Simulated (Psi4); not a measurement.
# HI (hydrogen iodide) at wB97X-V/def2-TZVPPD (core potential)

Aim: the vertical electron affinity of HI (hydrogen iodide) at wB97X-V/def2-TZVPPD (core potential), from 2 runs. 

Program for the calculation: Psi4 1.11.

3 further runs of the same task are left out: 2 that didn't finish, 1 set aside as unsound or not needed.

**What was measured.**

From NIST CCCBDB, for the gas: dipole moment 0.45 D.

The results are compared with them further down.

## 1. The structure to begin with

HI: 2 atoms, total charge 0, spin state singlet. As SMILES, `I`. The shape is that of a PBE0-D4/def2-TZVP optimisation.

Bond lengths: I1–H2 1.610 Å.

## 2. The energy at wB97X-V/def2-TZVPPD (core potential)

The input, hi.xyz:

```xyz
2
HI
I     -0.683900     0.245800    -0.346200
H      0.683900    -0.245800     0.346200
```

The input, calc.py:

```python
import psi4

psi4.set_memory('1600 MB')
psi4.set_num_threads(1)
psi4.core.set_output_file('run.log', False)

with open('hi.xyz') as f:
    atoms = ''.join(f.readlines()[2:])
m = psi4.geometry('0 1\n' + atoms + 'symmetry c1\nno_reorient\nno_com')

options = {'basis': 'def2-TZVPPD', 'puream': True, 'e_convergence': 1e-09, 'd_convergence': 1e-08, 'scf_type': 'pk', 'dft_radial_points': 99, 'dft_spherical_points': 590}
psi4.set_options(options)

energy_value, wavefunction = psi4.energy('wb97x-v', return_wfn=True)
print(f'total energy {energy_value:.8f} hartree = {energy_value * 27.211386:.5f} eV')
for k, v in sorted(psi4.core.scalar_variables().items()):
    print(f'{k:45s} {v:18.10f}')
```

On the command line:

```bash
$ python calc.py
```

run.log:

```text
[...]
    !!!  WARNING: ECP capability is in beta. Please check occupations closely.  !!!
[...]
  Running in c1 symmetry.
[...]
  Nuclear repulsion =    8.217251164594733
[...]
  Multiplicity = 1
[...]
  Nalpha       = 13
  Nbeta        = 13
[...]
    Number of basis functions: 76
[...]
   @RKS iter   1:  -297.96628330292913   -2.38498e+00   1.15732e-02 DIIS/ADIIS
[...]
   @RKS iter  11:  -298.29388513495360   -4.94538e-11   9.21906e-09 DIIS
[...]
    Orbital Energies [Eh]
    ---------------------
    Doubly Occupied:
       1A     -6.956766     2A     -4.988341     3A     -4.976352
       4A     -4.976352     5A     -2.042470     6A     -2.037690
       7A     -2.037690     8A     -2.027651     9A     -2.027651
      10A     -0.841431    11A     -0.508833    12A     -0.376950
      13A     -0.376950
[...]
  @RKS Final Energy:  -298.29388513495360
   => Energetics <=
    Nuclear Repulsion Energy =              8.2172511645947335
    One-Electron Energy =                -534.7728612228556813
    Two-Electron Energy =                 243.7930468342483152
    DFT Exchange-Correlation Energy =     -15.6320344504908650
    Empirical Dispersion Energy =           0.0000000000000000
    VV10 Nonlocal Energy =                  0.1007125395499541
    Total Energy =                       -298.2938851349535980
[...]
 Multipole Moments:
 ------------------------------------------------------------------------------------
     Multipole            Electronic (a.u.)      Nuclear  (a.u.)        Total (a.u.)
 ------------------------------------------------------------------------------------
 L = 1.  Multiply by 2.5417464519 to convert [e a0] to [Debye]
 Dipole X            :         31.1752499          -31.0172087            0.1580412
 Dipole Y            :        -11.2046737           11.1478724           -0.0568013
 Dipole Z            :         15.7813591          -15.7013564            0.0800026
 Magnitude           :                                                    0.1860210
[...]
```

On the terminal:

```text
Memory set to   1.490 GiB by Python driver.
  Threads set to 1 by Python driver.
total energy -298.29388513 hartree = -8116.99005 eV
CURRENT ENERGY                                   -298.2938851350
CURRENT REFERENCE ENERGY                         -298.2938851350
DD SOLVATION ENERGY                                 0.0000000000
DFT FUNCTIONAL TOTAL ENERGY                      -298.2938851350
DFT TOTAL ENERGY                                 -298.2938851350
DFT VV10 ENERGY                                     0.1007125395
DFT XC ENERGY                                     -15.6320344505
GRID ELECTRONS ALPHA                               12.9999999986
GRID ELECTRONS BETA                                12.9999999986
GRID ELECTRONS TOTAL                               25.9999999972
NUCLEAR REPULSION ENERGY                            8.2172511646
ONE-ELECTRON ENERGY                              -534.7728612229
PCM POLARIZATION ENERGY                             0.0000000000
PE ENERGY                                           0.0000000000
SCF ITERATION ENERGY                             -298.2938851350
SCF ITERATIONS                                     11.0000000000
SCF TOTAL ENERGY                                 -298.2938851350
TWO-ELECTRON ENERGY                               243.7930468342
XC GRID RADIAL POINTS                              99.0000000000
XC GRID SPHERICAL POINTS                          590.0000000000
XC GRID TOTAL POINTS                           113183.0000000000
```

Run time: 9.3 s. Hardware: 1 thread of Intel Xeon 6975P-C (Granite Rapids), shared host; peak memory 0.52 GiB.

## 3. The doublet anion, same level

The input, job.json:

```json
{
  "schema_name": "qcschema_input",
  "schema_version": 1,
  "molecule": {
    "schema_name": "qcschema_molecule",
    "schema_version": 2,
    "symbols": ["I", "H"],
    "geometry": [-1.2923837, 0.46449468, -0.65422318, 1.2923837, -0.46449468, 0.65422318],
    "molecular_charge": -1,
    "molecular_multiplicity": 2,
    "fix_symmetry": "c1",
    "fix_com": true,
    "fix_orientation": true
  },
  "driver": "energy",
  "model": {
    "method": "wb97x-v",
    "basis": "def2-TZVPPD"
  },
  "keywords": {
    "reference": "uks",
    "puream": true,
    "e_convergence": 1e-09,
    "d_convergence": 1e-08,
    "scf_type": "pk",
    "dft_radial_points": 99,
    "dft_spherical_points": 590,
    "maxiter": 200
  }
}
```

On the command line:

```bash
$ psi4 --qcschema job.json -n 1 --memory 1600MB
```

stdout:

```text
[...]
                   'protocols': {'error_correction': {'default_policy': True, 'policies': None},
                                 'native_files': 'none',
[...]
    !!!  WARNING: ECP capability is in beta. Please check occupations closely.  !!!
[...]
  Running in c1 symmetry.
[...]
  Nuclear repulsion =    8.217251165212909
[...]
  Multiplicity = 2
[...]
  Nalpha       = 14
  Nbeta        = 13
[...]
    Number of basis functions: 76
[...]
   @UKS iter   1:  -297.74034687129245   -2.16760e+00   1.33130e-02 DIIS/ADIIS
[...]
   @UKS iter  26:  -298.25683773058978   -9.43601e-12   4.05453e-09 DIIS
[...]
   @S^2 Observed:                7.542479583E-01
[...]
    Orbital Energies [Eh]
    ---------------------
    Alpha Occupied:
       1A     -6.731660     2A     -4.760737     3A     -4.752546
       4A     -4.752546     5A     -1.815760     6A     -1.812004
       7A     -1.812004     8A     -1.805264     9A     -1.805264
      10A     -0.624698    11A     -0.297851    12A     -0.169119
      13A     -0.169119    14A      0.036351
    Alpha Virtual:
      15A      0.167684    16A      0.175892    17A      0.175892
      18A      0.251390    19A      0.309577    20A      0.309577
      21A      0.314803    22A      0.314803    23A      0.370468
      24A      0.386124    25A      0.466379    26A      0.466379
[...]
  @UKS Final Energy:  -298.25683773058978
   => Energetics <=
    Nuclear Repulsion Energy =              8.2172511652129092
    One-Electron Energy =                -540.4996632163924914
    Two-Electron Energy =                 249.6188639137970995
    DFT Exchange-Correlation Energy =     -15.6961834667333608
    Empirical Dispersion Energy =           0.0000000000000000
    VV10 Nonlocal Energy =                  0.1028938735260307
    Total Energy =                       -298.2568377305897798
[...]
 Multipole Moments:
 ------------------------------------------------------------------------------------
     Multipole            Electronic (a.u.)      Nuclear  (a.u.)        Total (a.u.)
 ------------------------------------------------------------------------------------
 L = 1.  Multiply by 2.5417464519 to convert [e a0] to [Debye]
 Dipole X            :         31.6935526          -31.0172088            0.6763438
 Dipole Y            :        -11.3909562           11.1478723           -0.2430839
 Dipole Z            :         16.0437313          -15.7013563            0.3423750
 Magnitude           :                                                    0.7960850
[...]
```

The result, in JSON:

```text
{
 "driver": "energy",
 "model": {
  "method": "wb97x-v",
  "basis": "def2-TZVPPD"
 },
 "success": true,
 "return_result": -298.2568377305898,
 "properties": {
  "calcinfo_nbasis": 76,
  "calcinfo_nmo": 76,
  "calcinfo_nalpha": 14,
  "calcinfo_nbeta": 13,
  "calcinfo_natom": 2,
  "nuclear_repulsion_energy": 8.21725116521291,
  "return_energy": -298.2568377305898,
  "scf_one_electron_energy": -540.4996632163925,
  "scf_two_electron_energy": 249.6188639137971,
  "scf_vv10_energy": 0.1028938735260307,
  "scf_xc_energy": -15.69618346673336,
  "scf_dipole_moment": [0.6763437728272059, -0.24308391535950058, 0.342375023604097],
  "scf_total_energy": -298.2568377305898,
  "scf_iterations": 26
 }
}
```

Wall time 21 s (1 thread of Intel Xeon 6975P-C (Granite Rapids), shared host); peak memory 0.53 GiB.

## 4. Summary of results

At wB97X-V/def2-TZVPPD (core potential):

| quantity | value |
| --- | --- |
| singlet HI: total energy | -298.29389 Eh |
| singlet HI: dipole moment | 0.47 D |
| singlet HI: HOMO energy | -10.26 eV |
| singlet HI: LUMO energy | 1.01 eV |
| singlet HI: HOMO–LUMO gap | 11.27 eV |
| doublet anion: total energy | -298.25684 Eh |
| doublet anion: HOMO energy (highest over α and β) | 0.99 eV |
| doublet anion: LUMO energy (lowest over α and β) | 4.56 eV |
| doublet anion: ⟨S²⟩ | 0.754 |
| vertical electron affinity (to the doublet anion) | -1.008 eV |

What this shows: The anion lies 1.01 eV (97 kJ/mol) above the neutral: the electron isn't bound at this level, and such a value depends on the basis. At wB97X-V/def2-TZVPPD: Experiment gives 0.45 D for the dipole moment (NIST CCCBDB), so the computed value is 0.02 D (5 %) too high. The HOMO (doublet anion) lies at positive energy, 0.99 eV; only total energies tell whether the electron is bound.
